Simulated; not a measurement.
# Si2GeF8: single points with varied inputs

Aim: run Si2GeF8 under a spread of inputs, and see what each costs and gives.

Computed with an electronic-structure code, Gaussian basis. Level: the settings change from run to run.

## 1. The relaxed structure

The structure was relaxed beforehand with PBE0-D4 in a triple-zeta def2 set.

SMILES `F[Si](F)(F)[Ge]([F])([F])[Si](F)(F)F`, 11 atoms, charge 0, spin multiplicity 1.

Atoms are counted from 1 here; the program's logs count them from 0.

Bond lengths: F1–Si2 1.574 Å, Si2–F3 1.570 Å, Si2–F4 1.573 Å, Si2–Ge5 2.393 Å, Ge5–F6 1.730 Å, Ge5–F7 1.730 Å, Ge5–Si8 2.393 Å, Si8–F9 1.573 Å, Si8–F10 1.570 Å, Si8–F11 1.574 Å. Angles: F1–Si2–F3 108.9°, F1–Si2–F4 108.3°, F1–Si2–Ge5 109.5°, F3–Si2–F4 108.9°, F3–Si2–Ge5 111.6°, F4–Si2–Ge5 109.6°, Si2–Ge5–F6 107.0°, Si2–Ge5–F7 107.0°, Si2–Ge5–Si8 122.4°, F6–Ge5–F7 105.1°, F6–Ge5–Si8 107.1°, F7–Ge5–Si8 107.0°, Ge5–Si8–F9 109.6°, Ge5–Si8–F10 111.6°, Ge5–Si8–F11 109.5°, F9–Si8–F10 108.9°, F9–Si8–F11 108.3°, F10–Si8–F11 108.9°.

## 2. r2SCAN50/6-31G

in.yaml reads:

```yaml
crystal:
  periodic: [false, false, false]
  atoms:
    - {symbol: F, position_ang: [-2.544783, 0.982118, 0.740553]}
    - {symbol: Si, position_ang: [-1.242480, 0.693963, 1.575400]}
    - {symbol: F, position_ang: [-1.034578, 1.855826, 2.610538]}
    - {symbol: F, position_ang: [-1.445924, -0.655705, 2.358117]}
    - {symbol: Ge, position_ang: [0.627006, 0.488231, 0.095339]}
    - {symbol: F, position_ang: [2.028731, 0.242384, 1.079785]}
    - {symbol: F, position_ang: [0.861733, 2.035476, -0.643156]}
    - {symbol: Si, position_ang: [0.702989, -1.142700, -1.654563]}
    - {symbol: F, position_ang: [-0.498761, -0.910747, -2.643341]}
    - {symbol: F, position_ang: [2.047678, -1.062582, -2.460818]}
    - {symbol: F, position_ang: [0.563889, -2.583364, -1.037252]}
basis:
  gaussian: {orbitals: 6-31G}
hamiltonian: {xc: {name: r2SCAN50}}
output: {forces: true}
```

Launch:

```sh
dft run in.yaml --threads 4 --pin off --events-out ev --progress --plain --max-ram 66560MiB --backend cpu
```

What it wrote (excerpt; [...] marks lines left out):

```text
Functional definition: r2SCAN50
  name "r2SCAN50"
  cite "Bursch, Neugebauer, Ehlert & Grimme, J. Chem. Phys. 156, 134105 (2022) doi:10.1063/5.0086040"
  cite "Furness, Kaplan, Ning, Perdew & Sun, J. Phys. Chem. Lett. 11, 8208 (2020) doi:10.1021/acs.jpclett.0c02405"
  cite "Furness, Kaplan, Ning, Perdew & Sun, J. Phys. Chem. Lett. 11, 9248 (2020) doi:10.1021/acs.jpclett.0c03077"
  parent r2scan
[...]
1140 factors; integrals over basis functions are off by at most 1.6e-4 eV
[...]
mean field -93983.01432702 eV, -3453.8120725430 hartree, gradient 5.5e-5 eV, S^2 0.000000; 0 other end points of the search recorded, 0 dependent functions left out
[...]
reference -93983.01433727 eV, -3453.8120729195 hartree; 66, 66 occupied and 61, 61 virtual orbitals, 1140 factors
Total energy: -93983.01433727 eV, -3453.8120729195 hartree
Atom 0 at    -2.544783     0.982118     0.740553 Å, force    -2.550482     0.554051    -1.653746 eV/Å
Atom 1 at    -1.242480     0.693963     1.575400 Å, force     2.722651    -0.224345    -2.077591 eV/Å
Atom 2 at    -1.034578     1.855826     2.610538 Å, force     0.402191     2.342127     2.098240 eV/Å
Atom 3 at    -1.445924    -0.655705     2.358117 Å, force    -0.395426    -2.662626     1.522707 eV/Å
Atom 4 at     0.627006     0.488231     0.095339 Å, force    -0.412226    -0.326472    -0.061991 eV/Å
Atom 5 at     2.028731     0.242384     1.079785 Å, force     0.212476    -0.086157     0.176939 eV/Å
Atom 6 at     0.861733     2.035476    -0.643156 Å, force    -0.005978     0.250110    -0.146306 eV/Å
Atom 7 at     0.702989    -1.142700    -1.654563 Å, force    -0.023827     2.368465     2.483682 eV/Å
Atom 8 at    -0.498761    -0.910747    -2.643341 Å, force    -2.372865     0.460443    -1.928270 eV/Å
Atom 9 at     2.047678    -1.062582    -2.460818 Å, force     2.709364     0.146857    -1.639616 eV/Å
Atom 10 at     0.563889    -2.583364    -1.037252 Å, force    -0.285876    -2.822453     1.225951 eV/Å
Dipole moment:    -0.177706    -0.141600    -0.026700 e Å
```

Run time: 4.8 s. Hardware: 4 threads of AMD EPYC 7R13, shared host; peak memory 0.45 GiB.

Largest force 3.432 eV/Å, dipole 1.10 D.

## 3. wPBEh/6-31G*

in.yaml, as its differences from that of step 2:

```diff
@@ -15,4 +15,3 @@
 basis:
-  gaussian: {orbitals: 6-31G}
-hamiltonian: {xc: {name: r2SCAN50}}
-output: {forces: true}
+  gaussian: {orbitals: "6-31G*"}
+hamiltonian: {xc: {name: wPBEh}}
```

Same command.

What it wrote (excerpt; [...] marks lines left out):

```text
Functional definition: wPBEh
  name "wPBEh"
  cite "Heyd, Scuseria & Ernzerhof, J. Chem. Phys. 118, 8207 (2003) doi:10.1063/1.1564060"
  cite "Krukau, Vydrov, Izmaylov & Scuseria, J. Chem. Phys. 125, 224106 (2006) doi:10.1063/1.2404663"
  cite "Heyd & Scuseria, J. Chem. Phys. 120, 7274 (2004) doi:10.1063/1.1668634"
  cite "Ernzerhof & Perdew, J. Chem. Phys. 109, 3313 (1998) doi:10.1063/1.476928"
  cite "Perdew, Burke & Ernzerhof, Phys. Rev. Lett. 77, 3865 (1996) doi:10.1103/PhysRevLett.77.3865"
  parent pbe
[...]
1640 factors; integrals over basis functions are off by at most 9.0e-4 eV
140 factors; integrals over basis functions are off by at most 1.9e-7 eV
[...]
mean field -93980.77364541 eV, -3453.7297290124 hartree, gradient 2.3e-5 eV, S^2 0.000000; 0 other end points of the search recorded, 0 dependent functions left out
reference -93980.77370185 eV, -3453.7297310867 hartree; 66, 66 occupied and 127, 127 virtual orbitals, 1640 factors
Total energy: -93980.77370185 eV, -3453.7297310867 hartree
```

Wall time 4.2 s (4 threads of AMD EPYC 7R13, shared host); peak memory 0.8 GiB.

## 4. r2SCAN50/def2-TZVPD

Set apart from the defaults: a grid of angular degree 23.

in.yaml, as its differences from that of step 3:

```diff
@@ -15,3 +15,4 @@
 basis:
-  gaussian: {orbitals: "6-31G*"}
-hamiltonian: {xc: {name: wPBEh}}
+  gaussian: {orbitals: def2-TZVPD, final_grid: {core_spheres: 8, valence_spheres: 7, degree: 23}}
+hamiltonian: {xc: {name: r2SCAN50}}
+output: {forces: true}
```

Launch:

```sh
dft run in.yaml --threads 4 --pin off --events-out ev --progress --plain --max-ram 66560MiB --backend cuda --devices 0, --max-vram 37GiB
```

What it wrote (excerpt; [...] marks lines left out):

```text
Functional definition: r2SCAN50
  name "r2SCAN50"
  cite "Bursch, Neugebauer, Ehlert & Grimme, J. Chem. Phys. 156, 134105 (2022) doi:10.1063/5.0086040"
  cite "Furness, Kaplan, Ning, Perdew & Sun, J. Phys. Chem. Lett. 11, 8208 (2020) doi:10.1021/acs.jpclett.0c02405"
  cite "Furness, Kaplan, Ning, Perdew & Sun, J. Phys. Chem. Lett. 11, 9248 (2020) doi:10.1021/acs.jpclett.0c03077"
  parent r2scan
[...]
2838 factors; their error is unknown
[...]
mean field -94015.36677367 eV, -3455.0010030279 hartree, gradient 1.5e-5 eV, S^2 0.000000; 0 other end points of the search recorded, 0 dependent functions left out
[...]
reference -94015.36679582 eV, -3455.0010038421 hartree; 66, 66 occupied and 394, 394 virtual orbitals, 2838 factors
Total energy: -94015.36679582 eV, -3455.0010038421 hartree
Atom 0 at    -2.544783     0.982118     0.740553 Å, force     0.693585    -0.156688     0.470459 eV/Å
Atom 1 at    -1.242480     0.693963     1.575400 Å, force    -0.501410     0.064114     0.408459 eV/Å
Atom 2 at    -1.034578     1.855826     2.610538 Å, force    -0.137304    -0.649584    -0.565078 eV/Å
Atom 3 at    -1.445924    -0.655705     2.358117 Å, force     0.091435     0.738839    -0.416247 eV/Å
Atom 4 at     0.627006     0.488231     0.095339 Å, force     0.593073     0.472641     0.089388 eV/Å
Atom 5 at     2.028731     0.242384     1.079785 Å, force    -0.652143     0.128718    -0.466405 eV/Å
Atom 6 at     0.861733     2.035476    -0.643156 Å, force    -0.096670    -0.724202     0.353270 eV/Å
Atom 7 at     0.702989    -1.142700    -1.654563 Å, force     0.031810    -0.438331    -0.478946 eV/Å
Atom 8 at    -0.498761    -0.910747    -2.643341 Å, force     0.656248    -0.144066     0.525748 eV/Å
Atom 9 at     2.047678    -1.062582    -2.460818 Å, force    -0.753808    -0.063073     0.433529 eV/Å
Atom 10 at     0.563889    -2.583364    -1.037252 Å, force     0.075183     0.771632    -0.354177 eV/Å
Dipole moment:    -0.226151    -0.180040    -0.034005 e Å
```

Wall time 11 s (1 × H100 (card shared with other runs) with 4 threads of AMD EPYC 7R13, shared host); peak host memory 1.2 GiB.

Largest force 0.872 eV/Å, dipole 1.40 D.

## 5. RPA/cc-pVDZ

Set apart from the defaults: charge +1, multiplicity 2, density fitting with def2-universal-jkfit, high accuracy.

in.yaml, as its differences from that of step 4:

```diff
@@ -15,4 +15,7 @@
 basis:
-  gaussian: {orbitals: def2-TZVPD, final_grid: {core_spheres: 8, valence_spheres: 7, degree: 23}}
-hamiltonian: {xc: {name: r2SCAN50}}
-output: {forces: true}
+  gaussian: {orbitals: cc-pVDZ, fitting: {mean_field: def2-universal-jkfit}}
+total_charge: 1
+magnetization: {spin_polarized: true, initial_magnetization: 1}
+hamiltonian: {xc: {name: HF}}
+correlation: {method: rpa}
+accuracy: high
```

Launch:

```sh
dft run in.yaml --threads 4 --pin off --events-out ev --progress --plain --max-ram 66560MiB --backend cpu
```

What it wrote:

```text
Functional definition: HF
  name "HF"
  cite "Fock, Z. Phys. 61, 126 (1930) doi:10.1007/BF01340294"
  parent pbe
  exchange = exact_x
  correlation = 0
1138 factors; integrals over basis functions are off by at most 1.9e-1 eV
mean field evaluation 1: about -93832.2178 eV, gradient 5.8e1 eV
mean field evaluation 2: about -93838.7633 eV, gradient 4.3e1 eV
mean field evaluation 4: about -93844.6792 eV, gradient 1.6e0 eV
mean field evaluation 8: about -93844.7065 eV, gradient 2.7e-7 eV
mean field evaluation 16: about -93843.2604 eV, gradient 9.2e0 eV
mean field -93844.70652793 eV, -3448.7293546747 hartree, gradient 2.5e-8 eV, S^2 0.788308; 2 other end points of the search recorded, 0 dependent functions left out
27 core orbitals not correlated: weight in the atoms' cores, before any rotation towards them, 1.000 or more for the frozen orbitals, at most 0.000 for the correlated occupied ones
reference -93844.70652793 eV, -3448.7293546747 hartree; 39, 38 occupied and 109, 110 virtual orbitals, 1138 factors
Total energy: -93896.70462792 eV, -3450.6402496039 hartree
```

Run time: 23 s. Hardware: 4 threads of AMD EPYC 7R13, shared host; peak memory 0.98 GiB.

⟨S²⟩ 0.788.

## 6. r2SCANh/def2-TZVP

Set apart from the defaults: finite nuclei, a point charge of -1.00 e beside it, the search for lower states set to light.

in.yaml, as its differences from that of step 5:

```diff
@@ -15,7 +15,4 @@
 basis:
-  gaussian: {orbitals: cc-pVDZ, fitting: {mean_field: def2-universal-jkfit}}
-total_charge: 1
-magnetization: {spin_polarized: true, initial_magnetization: 1}
-hamiltonian: {xc: {name: HF}}
-correlation: {method: rpa}
-accuracy: high
+  gaussian: {orbitals: def2-TZVP, nuclear_model: gaussian, point_charges: [{charge: -1.00, position_ang: [6.638, 0.005, 0.951]}]}
+hamiltonian: {xc: {name: r2SCANh}}
+scf: {lower_state_search: light}
```

Launch:

```sh
dft run in.yaml --threads 4 --pin off --events-out ev --progress --plain --max-ram 66560MiB --backend cuda --devices 0, --max-vram 37GiB
```

What it wrote (excerpt; [...] marks lines left out):

```text
Functional definition: r2SCANh
  name "r2SCANh"
  cite "Bursch, Neugebauer, Ehlert & Grimme, J. Chem. Phys. 156, 134105 (2022) doi:10.1063/5.0086040"
  cite "Furness, Kaplan, Ning, Perdew & Sun, J. Phys. Chem. Lett. 11, 8208 (2020) doi:10.1021/acs.jpclett.0c02405"
  cite "Furness, Kaplan, Ning, Perdew & Sun, J. Phys. Chem. Lett. 11, 9248 (2020) doi:10.1021/acs.jpclett.0c03077"
  parent r2scan
[...]
2129 factors; their error is unknown
[...]
mean field -94020.58124590 eV, -3455.1926313477 hartree, gradient 2.3e-5 eV, S^2 0.000000; 0 other end points of the search recorded, 0 dependent functions left out
reference -94020.58125611 eV, -3455.1926317232 hartree; 66, 66 occupied and 304, 304 virtual orbitals, 2129 factors
Total energy: -94020.58125611 eV, -3455.1926317232 hartree
```

It took 7 s on 1 × H100 (card shared with other runs) with 4 threads of AMD EPYC 7R13, shared host; peak host memory 0.91 GiB.

(Continued in part 2 of 2.)
